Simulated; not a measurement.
SrP2Os2: the effect of Hubbard term

The system is SrP2Os2.

```xyz
5
Lattice="-2.0294 2.0294 5.6993 2.0294 -2.0294 5.6993 2.0294 2.0294 -5.6993" Properties=species:S:1:pos:R:3 pbc="T T T"
Os    2.0294    0.0000    2.8496
Os    0.0000    2.0294    2.8496
Sr    0.0000    0.0000    0.0000
P     0.0000    0.0000    7.4108
P     0.0000    0.0000    3.9878
```

The cell comes from a database or a generator and needn't be the stable form of this composition.

Alike in all runs:

* Program: an electronic-structure code
* Task: band structure
* Functional: LDA
* Potentials or basis: built-in PAW
* Cutoff: 420 eV (not typed: the program's choice for these potentials)
* k mesh: 9 × 9 × 9
* Occupations: fermi-dirac, width 0.05 eV
* Spin: no spin polarisation
* Path: [["G", "X", "Y", "S", "G", "Z", "S1", "N", "P", "Y1", "Z"], ["X", "P"]]
* Points for each segment of the path: 14
* Hubbard projectors: ortho-atomic (the default)
* Double counting: fll (the default)

```csv
Hubbard term,pressure (GPa),largest force (eV/Å)
none,-5.4,0.02
Os d U = 1 eV,-5.8,0.14
Os d U = 2 eV,-6.2,0.26
Os d U = 3 eV,?,?
Os d U = 4 eV,-7.0,0.53
Os d U = 5 eV,-7.3,0.66
Os d U = 6 eV,-7.6,0.80
Os d U = 8 eV,-8.0,1.09
```

Problem. What does the run with Hubbard term Os d U = 3 eV give?

Solution. Pressure -6.6 GPa; largest force 0.39 eV/Å.

Worked out: A parabola through the other rows of the pressure, of slope -0.368 GPa per eV there, gives -6.6 GPa, against the run's -6.6. A parabola through the other rows of the largest force, of slope 0.13 eV/Å per eV there, gives 0.39 eV/Å, against the run's 0.39.

Caveats: the PAW data sets come from PBE, with cores solved anew for the run's functional, which leaves a small shift of forces and pressure; U without spin polarisation on a metal has little footing (some runs); the U is typed as a test and isn't derived for this compound (some runs); forces of over 1 eV/Å show positions far from the minimum, so gaps and moduli don't describe the material at rest (some runs).

Wall time of the runs with 5 atoms in the input: LDA+U band structure (7 runs), 8.6 to 11 s each; LDA band structure, 9.4 s. They ran on 2 threads of Intel Xeon 6975P-C (Granite Rapids). Launch command: `dft run input.yaml --threads 2 --pin off --max-ram 5632MiB --backend cpu --events-out ev --progress --plain --runs-dir out`. Each time covers all that its run computed. The hosts were shared, and the program was a development build.
